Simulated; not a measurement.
# Pd2PtS3: from a guess to a relaxed structure, part 3 of 3

The task: take a trial cell of Pd2PtS3 to zero force and stress.

DFT PBE, scalar-relativistic, plane waves, PAW. Earlier steps stand in the parts before.

### Step 5. Spin check on a coarse mesh

File input.yaml:

```yaml
crystal:
  lattice:
    - [3.3820992936, 1.9526559376, 2.9289501756]
    - [-3.3820992936, 1.9526559376, 2.9289501756]
    - [0.0, -3.9053118752, 2.9289501756]
  atoms:
    - { symbol: Pd, position: [0.6711701461, 0.6711701461, 0.6711701461], spin: 1.0 }
    - { symbol: Pd, position: [0.3288298539, 0.3288298539, 0.3288298539], spin: 1.0 }
    - { symbol: Pt, position: [0.0, 0.0, 0.0], spin: 1.0 }
    - { symbol: S, position: [0.0, 0.5, 0.0] }
    - { symbol: S, position: [0.5, 0.0, 0.0] }
    - { symbol: S, position: [0.0, 0.0, 0.5] }
basis:
  ecutwfc: 420
kpoints:
  mp_grid: { grid: [6, 6, 6] }
hamiltonian:
  xc: pbe
scf:
  occupations: { method: gaussian, width: 0.1 }
  lower_state_search: "off"
output:
  forces: true
  stress: true
  eigenvalues: true
  populations: true
magnetization:
  spin_polarized: true
```

Started as:

```console
> dft run input.yaml --threads 1 --pin off --max-ram 2560MiB --backend cpu --events-out ev --progress --plain --runs-dir out
```

Log, cut to the lines that bear on the results:

```text
[...]
SCF converged after 15 iterations
Magnetization: -0.0000 μB (36.0000 up, 36.0000 down)
Absolute magnetization: 0.0000 μB (∫|ρ↑−ρ↓|, with the PAW one-centre terms)
Spin contamination: 0.0000 ħ² per cell (⟨S²⟩ above its minimum at these occupations)
[...]
        0.000000       0.024430       0.000000
        0.000000      -0.000000       0.040874
  P = ⅓ Tr σ = 0.0299 GPa (0.299 kbar)
--- Band table (eV; the first three rows and the last of 64) ---
[...]
--- Löwdin populations: 6 sites ---
  site symbol       q [e]    m [muB]
     0     Pd     17.1501    -0.0000
     1     Pd     17.1501    -0.0000
     2     Pt     17.4645    -0.0000
     3      S      6.4887    -0.0000
     4      S      6.4887    -0.0000
     5      S      6.4887    -0.0000
  spilling = 0.010683 (of n_electrons = 72.000000)
```

It took 40 s on 1 thread of Arm Neoverse V2, shared host; peak memory 0.52 GiB.

Site by site:

| atom | Löwdin electrons |
| --- | --- |
| Pd1 | 17.15 |
| Pd2 | 17.15 |
| Pt3 | 17.46 |
| S4 | 6.49 |
| S5 | 6.49 |
| S6 | 6.49 |

The Löwdin counts miss 0.77 of the 72 electrons, which the atomic orbitals do not span, so they are no charges.

The same cell is solved with trial moments on Pd and Pt. The largest site moment that stays is 0.00 μB and the cell's total 0.00 μB. The workflow keeps spin only above 0.25 μB on a site, so the next run goes without spin.

### Step 6. Full relaxation

The end of the coarse run is made exact in the group found at a tolerance of 0.06 Å and reduced to its primitive cell.

File input.yaml:

```yaml
crystal:
  lattice:
    - [3.3820992936, 1.9526559376, 2.9289501756]
    - [-3.3820992936, 1.9526559376, 2.9289501756]
    - [0.0, -3.9053118752, 2.9289501756]
  atoms:
    - { symbol: Pd, position: [0.6711701461, 0.6711701461, 0.6711701461] }
    - { symbol: Pd, position: [0.3288298539, 0.3288298539, 0.3288298539] }
    - { symbol: Pt, position: [0.0, 0.0, 0.0] }
    - { symbol: S, position: [0.0, 0.5, 0.0] }
    - { symbol: S, position: [0.5, 0.0, 0.0] }
    - { symbol: S, position: [0.0, 0.0, 0.5] }
basis:
  ecutwfc: 420
kpoints:
  mp_grid: { grid: [12, 12, 12] }
hamiltonian:
  xc: pbe
scf:
  occupations: { method: gaussian, width: 0.1 }
output:
  forces: true
  stress: true
  eigenvalues: true
relax:
  adjacent_minimum: "off"
  f_tol: 0.01
  max_steps: 80
  cell: { stress_tol: 0.05 }
```

Started as:

```console
> dft run input.yaml --threads 1 --pin off --max-ram 2560MiB --backend cpu --events-out ev --progress --plain --runs-dir out
```

Log:

```text
Warning: RAYON_NUM_THREADS=1 ignored (pool sized by the plan → 1); use --threads N
Engine: dft, aarch64-unknown-linux-gnu
Pseudopotentials: kind: paw
Pseudopotential: Pd, paw, valence charge 18, recommended cutoff 420 eV (normal), Pd.paw
Pseudopotential: Pt, paw, valence charge 18, recommended cutoff 420 eV (normal), Pt.paw
Pseudopotential: S, paw, valence charge 6, recommended cutoff 420 eV (normal), S.paw
Functional definition: PBE
  parameter kappa = 0.804
  parameter beta = 0.06672455060314922
  exchange = pbe_x(kappa = kappa, mu = beta*pi^2/3)
  correlation = pbe_c(beta = beta)
Crystal: 6 atoms, lattice volume = 116.058 Å³
Basis set: ecut = 420 eV, 2253 PW (Γ), exchange–correlation on 72×72×72 points (8 copies of the dense FFT grid, shifted against one another)
Bands: 44, of which v1, the nominal top of the filled ones, is band 36 counted from 1 (35 counted from 0)
Symmetry: 12 space group operations
Space group: R-3m (ITA 166), of the structure as read, at distance tolerance 4.9e-5 Å
k-points: 189 of 1728
Non-local potential: Pd, projectors of the file, l = 0: 2, l = 1: 2, l = 2: 2, l = 3: 1
Non-local potential: Pt, projectors of the file, l = 0: 3, l = 1: 2, l = 2: 2, l = 3: 1
Non-local potential: S, projectors of the file, l = 0: 2, l = 1: 2, l = 2: 2
PAW form: soft (Blöchl's): semilocal exchange-correlation on the pseudo side does not see the compensation charge
PAW one-centre angular grid: Pd, 590 points (default); XC on 64 Gauss nodes
PAW one-centre angular grid: Pt, 590 points (default); XC on 64 Gauss nodes
PAW one-centre angular grid: S, 110 points (default); XC on 64 Gauss nodes
Initial density: superposition of atomic densities (neutral atoms: chi_scale 0, normalization atom), corrected by the library's trained network
Initial wavefunctions: pseudopotential atomic-orbital guess
Functional: x = pbe(κ = 0.804, μ = 0.2195149727645171), c = pbe(β = 0.06672455060314922)
SCF iter   1: F=—  HF=-29173.155301 eV  |F-HF|=—  |Δ(HF+E_count)|=         —  Δρ=6.38e-3  dr2=3.36e-2  ethr=1.77e-3  ⟨swp⟩=6.5  Hψ=33617  notcnv=0  defer=8
preconditioner: auto → Kerker (q_TF=auto, 2.520 Å⁻¹)  [metal: Δε(μ)=0.003 eV  Ē_g=7.945 eV  σ=0.100 eV  W_gap=0.02  n_scr=26 (ndim 8)  ℏωp=23.9 eV  f_vac=0.000  D(μ)=4.25/eV (n_scr^D=26)]
SCF iter   2: F=—  HF=-29173.151746 eV  |F-HF|=—  |Δ(HF+E_count)|=   3.56e-3  Δρ=3.34e-3  dr2=1.10e-2  ethr=4.67e-5  ⟨swp⟩=1.3  Hψ=9901  notcnv=0  defer=9
SCF iter   3: F=—  HF=-29173.150040 eV  |F-HF|=—  |Δ(HF+E_count)|=   1.71e-3  Δρ=4.61e-4  dr2=2.71e-4  ethr=1.52e-5  ⟨swp⟩=2.6  Hψ=12366  notcnv=0  defer=9
SCF iter   4: F=—  HF=-29173.150050 eV  |F-HF|=—  |Δ(HF+E_count)|=   1.01e-5  Δρ=1.47e-4  dr2=3.73e-5  ethr=3.76e-7  ⟨swp⟩=2.3  Hψ=13398  notcnv=0  defer=9
SCF iter   5: F=—  HF=-29173.150345 eV  |F-HF|=—  |Δ(HF+E_count)|=   2.94e-4  Δρ=5.26e-5  dr2=4.52e-6  ethr=5.19e-8  ⟨swp⟩=2.6  Hψ=11659  notcnv=0  defer=9
SCF iter   6: F=—  HF=-29173.150346 eV  |F-HF|=—  |Δ(HF+E_count)|=   1.60e-6  Δρ=1.64e-5  dr2=4.35e-7  ethr=6.28e-9  ⟨swp⟩=2.3  Hψ=12077  notcnv=0  defer=9
SCF iter   7: F=-29173.150346 eV  HF=-29173.150346 eV  |F-HF|=3.16e-8  |Δ(HF+E_count)|=   1.49e-7  Δρ=6.41e-6  dr2=6.17e-8  ethr=1.39e-10  ⟨swp⟩=8.5  Hψ=34307  notcnv=0
SCF 1 converged in 7 iterations: F = -29173.150346 eV  dr2 = 6.17e-8
relax step   1: F+E_penalty+E_count = -29173.15034628 eV  Δ(F+E_penalty+E_count) = +0.000e0 eV  max|allowed force component| = 2.507e-3 eV/Å  Δτ_max = 0.0000 Å  P = +0.024 GPa  Ω = 116.058 Å³  (7 SCF iters, dr2 threshold 1.00e-7 eV, accepted)
Crystal: 6 atoms, lattice volume = 116.088 Å³
Initial density: handed on by an earlier stage of this run
Initial wavefunctions: those handed on with the density
iter 1 solved again at ethr=2.63e-8 eV; its pass at ethr=3.10e-3 eV (dr2=1.89e-5 eV) is discarded
SCF iter   1: F=—  HF=-29173.150106 eV  |F-HF|=—  |Δ(HF+E_count)|=         —  Δρ=1.34e-4  dr2=7.05e-6  ethr=2.63e-8  ⟨swp⟩=3.0  Hψ=37117  notcnv=0
preconditioner: auto → Kerker (q_TF=auto, 2.520 Å⁻¹)  [metal: Δε(μ)=0.003 eV  Ē_g=7.960 eV  σ=0.100 eV  W_gap=0.02  n_scr=26 (ndim 8)  ℏωp=23.9 eV  f_vac=0.000  D(μ)=4.33/eV (n_scr^D=32)]
SCF iter   2: F=—  HF=-29173.150393 eV  |F-HF|=—  |Δ(HF+E_count)|=   2.88e-4  Δρ=7.27e-5  dr2=2.90e-6  ethr=9.79e-9  ⟨swp⟩=1.0  Hψ=8316  notcnv=0
SCF iter   3: F=—  HF=-29173.150393 eV  |F-HF|=—  |Δ(HF+E_count)|=   1.87e-7  Δρ=8.77e-6  dr2=1.36e-7  ethr=4.03e-9  ⟨swp⟩=1.0  Hψ=8316  notcnv=0
SCF iter   4: F=—  HF=-29173.150393 eV  |F-HF|=—  |Δ(HF+E_count)|=   1.31e-8  Δρ=3.27e-6  dr2=2.26e-8  ethr=1.89e-10  ⟨swp⟩=2.3  Hψ=12080  notcnv=0
iter 5 did not close the SCF: its close was put off for the readings that it lacked (scf_convergence_deferred on its scf_iter line)
SCF iter   5: F=-29173.150393 eV  HF=-29173.150393 eV  |F-HF|=3.86e-10  |Δ(HF+E_count)|=  6.58e-10  Δρ=8.51e-7  dr2=8.57e-10  ethr=3.14e-11  ⟨swp⟩=2.3  Hψ=11212  notcnv=0
SCF iter   6: F=-29173.150393 eV  HF=-29173.150393 eV  |F-HF|=2.55e-11  |Δ(HF+E_count)|=  4.66e-10  Δρ=2.59e-7  dr2=1.17e-10  ethr=1.19e-12  ⟨swp⟩=2.0  Hψ=25420  notcnv=0
SCF 2 converged in 6 iterations: F = -29173.150393 eV  dr2 = 1.17e-10
relax step   2: F+E_penalty+E_count = -29173.15039308 eV  Δ(F+E_penalty+E_count) = -4.680e-5 eV  max|allowed force component| = 3.262e-4 eV/Å  Δτ_max = 0.0003 Å  P = +0.005 GPa  Ω = 116.088 Å³  energy of the carried Pulay correction = -5.826e-6 eV  (6 SCF iters, dr2 threshold 7.15e-9 eV, accepted)
Crystal: 6 atoms, lattice volume = 116.127 Å³
iter 1 solved again at ethr=1.56e-7 eV; its pass at ethr=3.10e-3 eV (dr2=1.12e-4 eV) is discarded
SCF iter   1: F=—  HF=-29173.150151 eV  |F-HF|=—  |Δ(HF+E_count)|=         —  Δρ=3.50e-4  dr2=3.97e-5  ethr=1.56e-7  ⟨swp⟩=3.0  Hψ=37476  notcnv=0
preconditioner: auto → Kerker (q_TF=auto, 2.519 Å⁻¹)  [metal: Δε(μ)=0.005 eV  Ē_g=7.961 eV  σ=0.100 eV  W_gap=0.03  n_scr=26 (ndim 8)  ℏωp=23.9 eV  f_vac=0.000  D(μ)=4.28/eV (n_scr^D=32)]
SCF iter   2: F=—  HF=-29173.150437 eV  |F-HF|=—  |Δ(HF+E_count)|=   2.85e-4  Δρ=1.84e-4  dr2=1.27e-5  ethr=5.52e-8  ⟨swp⟩=1.0  Hψ=8316  notcnv=0
SCF iter   3: F=—  HF=-29173.150436 eV  |F-HF|=—  |Δ(HF+E_count)|=   9.28e-7  Δρ=2.21e-5  dr2=8.90e-7  ethr=1.77e-8  ⟨swp⟩=1.0  Hψ=8319  notcnv=0
SCF iter   4: F=—  HF=-29173.150436 eV  |F-HF|=—  |Δ(HF+E_count)|=   1.89e-7  Δρ=9.22e-6  dr2=1.77e-7  ethr=1.24e-9  ⟨swp⟩=2.3  Hψ=11973  notcnv=0
SCF iter   5: F=—  HF=-29173.150436 eV  |F-HF|=—  |Δ(HF+E_count)|=   3.49e-9  Δρ=1.88e-6  dr2=4.46e-9  ethr=2.46e-10  ⟨swp⟩=2.3  Hψ=10989  notcnv=0
SCF iter   6: F=—  HF=-29173.150436 eV  |F-HF|=—  |Δ(HF+E_count)|=   2.24e-9  Δρ=5.64e-7  dr2=5.11e-10  ethr=6.19e-12  ⟨swp⟩=2.1  Hψ=12223  notcnv=0
SCF iter   7: F=-29173.150436 eV  HF=-29173.150436 eV  |F-HF|=1.09e-11  |Δ(HF+E_count)|=  3.93e-10  Δρ=1.92e-7  dr2=5.08e-11  ethr=1.00e-12  ⟨swp⟩=4.1  Hψ=27318  notcnv=0
SCF 3 converged in 7 iterations: F = -29173.150436 eV  dr2 = 5.08e-11
relax step   3: F+E_penalty+E_count = -29173.15043584 eV  Δ(F+E_penalty+E_count) = -4.276e-5 eV  max|allowed force component| = 1.596e-6 eV/Å  Δτ_max = 0.0001 Å  P = +0.006 GPa  Ω = 116.127 Å³  energy of the carried Pulay correction = -1.310e-5 eV  (7 SCF iters, accepted)
Initial wavefunctions: pseudopotential atomic-orbital guess (no wavefunctions were taken with the density)
iter 1 solved again at ethr=1.14e-7 eV; its pass at ethr=3.10e-3 eV (dr2=8.20e-5 eV) is discarded
SCF iter   1: F=—  HF=-29173.150145 eV  |F-HF|=—  |Δ(HF+E_count)|=         —  Δρ=2.76e-5  dr2=2.65e-8  ethr=1.14e-7  ⟨swp⟩=3.0  Hψ=54244  notcnv=0
eigensolver tolerance schedule: the retry pair's looser diagonalisation over-reported the residual by 3089.12 of it (diagonalisation noise at 0.13 of the residual, at the tolerance the schedule requests for it); recorded, not acted on — ethr = c·dr2/N_el stays at c = 1.0e-1
preconditioner: auto → Kerker (q_TF=auto, 2.519 Å⁻¹)  [metal: Δε(μ)=0.004 eV  Ē_g=7.962 eV  σ=0.100 eV  W_gap=0.03  n_scr=26 (ndim 8)  ℏωp=23.9 eV  f_vac=0.000  D(μ)=4.28/eV (n_scr^D=32)]
SCF iter   2: F=—  HF=-29173.150442 eV  |F-HF|=—  |Δ(HF+E_count)|=   2.97e-4  Δρ=1.39e-5  dr2=6.16e-9  ethr=3.68e-11  ⟨swp⟩=2.5  Hψ=15345  notcnv=0
SCF iter   3: F=—  HF=-29173.150444 eV  |F-HF|=—  |Δ(HF+E_count)|=   2.54e-6  Δρ=1.55e-6  dr2=1.11e-10  ethr=8.56e-12  ⟨swp⟩=2.0  Hψ=11663  notcnv=0
iter 4 did not close the SCF: its close was put off for the readings that it lacked (scf_convergence_deferred on its scf_iter line)
SCF iter   4: F=-29173.150444 eV  HF=-29173.150444 eV  |F-HF|=1.53e-10  |Δ(HF+E_count)|=   3.09e-8  Δρ=1.75e-7  dr2=1.30e-11  ethr=1.00e-12  ⟨swp⟩=1.0  Hψ=8317  notcnv=0
iter 5 did not close the SCF: its close was put off for the readings that it lacked (scf_convergence_deferred on its scf_iter line)
SCF iter   5: F=-29173.150444 eV  HF=-29173.150444 eV  |F-HF|=0.00e0  |Δ(HF+E_count)|=  1.53e-10  Δρ=2.32e-8  dr2=5.73e-13  ethr=1.00e-12  ⟨swp⟩=1.0  Hψ=8316  notcnv=0
iter 6 did not close the SCF: its close was put off for the readings that it lacked (scf_convergence_deferred on its scf_iter line)
SCF iter   6: F=-29173.150444 eV  HF=-29173.150444 eV  |F-HF|=0.00e0  |Δ(HF+E_count)|=  3.64e-12  Δρ=6.11e-9  dr2=6.60e-14  ethr=1.00e-12  ⟨swp⟩=1.0  Hψ=8316  notcnv=0
iter 7 did not close the SCF: its close was put off for the readings that it lacked (scf_convergence_deferred on its scf_iter line)
SCF iter   7: F=-29173.150444 eV  HF=-29173.150444 eV  |F-HF|=7.28e-12  |Δ(HF+E_count)|=  3.64e-12  Δρ=2.69e-9  dr2=1.15e-14  ethr=1.00e-12  ⟨swp⟩=1.0  Hψ=8316  notcnv=0
SCF iter   8: F=-29173.150444 eV  HF=-29173.150444 eV  |F-HF|=1.09e-11  |Δ(HF+E_count)|=  1.46e-11  Δρ=1.39e-9  dr2=2.65e-15  ethr=1.00e-12  ⟨swp⟩=1.0  Hψ=17424  notcnv=0
SCF 4 converged in 8 iterations: F = -29173.150444 eV  dr2 = 2.65e-15
relax step   4: F+E_penalty+E_count = -29173.15044429 eV  Δ(F+E_penalty+E_count) = -8.446e-6 eV  max|allowed force component| = 7.568e-6 eV/Å  Δτ_max = 0.0000 Å  P = +0.006 GPa  Ω = 116.127 Å³  stress off target by 1.00e-2 GPa  SCF on the basis re-selected at this cell (its energy is not comparable with the rows above)  (8 SCF iters)
basis re-selected at this cell: Δ(F+E_penalty+E_count) = -8.446e-6 eV, ΔP = -0.000 GPa vs the last step (what re-selecting the basis moved, of the pressure what is left beyond the Pulay correction that the steps carried, after the strain that the cell walked since its last selection, with what the two solves' SCF thresholds leave and, on support functions, any second-order correction that the steps lacked; it is no measure of the basis error at this ecutwfc). This SCF's stress stands 1.00e-2 GPa from its target on what of the cell is left free (relax.cell.stress_tol is 5.00e-2 GPa) and its largest allowed force component is 7.57e-6 eV/Å (relax.f_tol is 1.00e-2 eV/Å): within both
SCF converged after 8 iterations
Free energy (F): -29173.150444 eV
Harris-Foulkes:  -29173.150444 eV  (|F-HF|=1.09e-11)
Internal energy: -29173.129042 eV  (E = F + TS)
E sigma→0 (E₀):  -29173.139743 eV
Entropy (-TS):   -0.021403 eV (-3.567 meV/atom)
Fermi energy:    10.797709 eV
--- Per-component energies (eV) ---
  E_band       = -884.248221
  E_kinetic    = 1983.522387
  E_local      = -8239.106527  (includes V_loc(G=0)·N_el)
  E_nonlocal   = 725.089182
  E_hartree    = 3297.167879
  E_xc         = -885.864665
  E_vxc        = -982.245517  (∫ρ·V_xc dr)
  E_paw        = -18757.919793  (= ΣΔE_a)
  E_vpaw       = -965.844149  (= ΣTr[D̂ρ^β])
  E_aug_tail   = 0.000647  (compensation charges beyond the density's cutoff)
  E_ewald      = -7296.018150
  E_smearing   = -0.021403  (= −TS)
  E_closure    = 0.000000  (closes the sum)
  Σ components = -29173.150444   (vs F -29173.150444, Δ=0.00e0)
--- Forces (eV/Å), atoms counted from 1 ---
  atom   1  Pd     0.00000000    -0.00000000     0.00000757
  atom   2  Pd     0.00000000     0.00000000    -0.00000757
  atom   3  Pt     0.00000000     0.00000000     0.00000000
  atom   4  S     -0.00000000    -0.00000000     0.00000000
  atom   5  S      0.00000000     0.00000000    -0.00000000
  atom   6  S      0.00000000     0.00000000     0.00000000
  max |Σ_I F_I| component: 6.94e-18 eV/Å
--- Stress (GPa, compression-positive) ---
        0.003453      -0.000000      -0.000000
       -0.000000       0.003453       0.000000
        0.000000       0.000000       0.010049
  P = ⅓ Tr σ = 0.0057 GPa (0.057 kbar)
--- Band table (eV; the first three rows and the last of 189) ---
  k-point 0: bands = ["-87.9122", "-73.4175", "-73.4147", "-42.2681", "-42.1222", "-42.1222", "-39.2376", "-39.1958", "-39.1538", "-39.1538", "-39.1522", "-39.1522", "-3.5593", "-2.1065", "-2.1065", "4.8622", "5.6776", "5.6776", "5.9663", "5.9663", "6.1757", "7.2516", "7.2516", "7.8923", "7.9832", "7.9832", "8.5718", "8.5718", "8.6047", "8.7590", "8.7590", "9.3045", "9.3045", "9.4373", "10.2852", "10.2852", "10.2957", "10.4254", "11.4098", "11.4098", "12.9174", "16.0201", "16.0201", "17.9755"]
  k-point 1: bands = ["-87.9122", "-73.4175", "-73.4147", "-42.2681", "-42.1222", "-42.1222", "-39.2375", "-39.1959", "-39.1540", "-39.1538", "-39.1522", "-39.1521", "-3.5344", "-2.1099", "-2.1068", "4.8254", "5.5882", "5.6934", "5.8997", "5.9723", "6.2529", "7.1932", "7.2627", "7.6259", "7.9759", "8.0993", "8.4673", "8.5444", "8.5997", "8.7510", "8.8953", "9.3117", "9.4174", "9.5131", "10.1490", "10.3055", "10.3231", "10.6480", "11.3686", "11.3877", "13.1221", "16.0303", "16.1374", "17.9158"]
  k-point 2: bands = ["-87.9122", "-73.4175", "-73.4147", "-42.2682", "-42.1222", "-42.1222", "-39.2372", "-39.1961", "-39.1543", "-39.1539", "-39.1522", "-39.1518", "-3.4635", "-2.1215", "-2.1075", "4.6900", "5.4227", "5.7402", "5.7706", "5.9891", "6.3772", "7.0419", "7.1839", "7.3928", "7.9591", "8.0685", "8.4778", "8.5268", "8.6004", "8.7277", "8.9704", "9.3350", "9.4965", "9.6834", "10.0606", "10.3657", "10.4671", "11.0323", "11.2765", "11.3432", "13.6950", "16.0051", "16.4608", "17.8437"]
  k-point 188: bands = ["-87.9122", "-73.4174", "-73.4148", "-42.2686", "-42.1225", "-42.1225", "-39.2366", "-39.1968", "-39.1555", "-39.1555", "-39.1507", "-39.1507", "-2.2505", "-2.0723", "-2.0723", "2.6953", "4.3465", "4.3465", "4.5236", "5.3037", "5.3037", "6.8536", "6.8536", "7.6615", "8.0794", "8.4997", "8.4997", "8.5272", "8.5272", "8.9795", "8.9795", "9.7638", "9.7638", "10.4901", "10.5303", "11.2018", "11.8572", "11.8572", "14.5912", "14.5912", "16.2071", "16.4482", "16.4482", "18.5340"]
--- Relaxed structure (3 steps of the walk, 3 accepted, 1 SCFs on fresh bases) ---
  F+E_penalty+E_count = -29173.15044429 eV   max|allowed force component| = 7.568e-6 eV/Å   (the final SCF, on the basis selected at the relaxed cell)
  cell:  # Å, volume = 116.1270 Å³
    - [3.387988284936303, 1.956055948319273, 2.920511176991066]
    - [-3.387988284936303, 1.956055948319273, 2.920511176991066]
    - [3.083870247837099e-34, -3.912111896638546, 2.920511176991066]
  atoms:
    - { symbol: Pd, position: [0.6711202825549266, 0.6711202825549266, 0.6711202825549266] }
    - { symbol: Pd, position: [0.32887971744507327, 0.32887971744507327, 0.32887971744507327] }
    - { symbol: Pt, position: [2.0564861269664185e-21, 2.0564861269663948e-21, 2.056486126966433e-21] }
    - { symbol: S, position: [2.7755575615628914e-17, 0.5, 0.0] }
    - { symbol: S, position: [0.5, 2.7755575615628914e-17, 0.0] }
    - { symbol: S, position: [0.0, 0.0, 0.5] }
```

It took 4 min on 1 thread of Arm Neoverse V2, shared host; peak memory 0.87 GiB.

Relaxation path:

```
step  E - E(step 1) (eV/cell)  largest force component (eV/Å)  pressure (GPa)  volume (Å³)
   1                   0.0000                          0.0025            0.02       116.06
   2                   0.0000                          0.0003            0.00       116.09
   3                  -0.0001                          0.0000            0.01       116.13
   4                  -0.0001                          0.0000            0.01       116.13
```

Step 1 is the start. Step 4 repeats the geometry before it on a plane-wave basis chosen anew for that cell, so its energy need not be comparable with the rows above.

Lengths and angles in the start's conventional setting:

|  | before | after | change |
| --- | --- | --- | --- |
| a (Å) | 6.764 | 6.776 | +0.2 % |
| b (Å) | 6.764 | 6.776 | +0.2 % |
| c (Å) | 8.787 | 8.762 | -0.3 % |
| volume (Å³/atom) | 19.34 | 19.35 | +0.1 % |
| shortest distance (Å) | 2.417 | 2.418 | 0.0 % |
| space group (0.01 Å) | R-3m | R-3m | same |

The run keeps the 12 symmetry operations of the start, so it could not have lowered the symmetry.

### Step 7. What came out

What follows sums up all 3 parts. Changes of volume or cell count from the first structure of part 1.

| quantity | value |
| --- | --- |
| symmetry at the end (tolerance 0.05 Å) | space group R-3m (No. 166) |
| conventional cell | a = 6.776 Å, b = 6.776 Å, c = 8.762 Å, α = 90.00°, β = 90.00°, γ = 120.00° |
| volume | 19.35 Å³/atom |
| energy over the elements | +0.29 eV/atom |
| gap on the mesh | none (metal) |

The space group R-3m (No. 166) is kept, and the volume per atom shrinks by 7.8 % from the first guess. The formation energy is positive, so the separate elements lie lower. No finished test with a distortion of lower symmetry is shown, so the end may be a saddle point. Spin-orbit coupling is left out for Pt. Other magnetic orders were not searched.
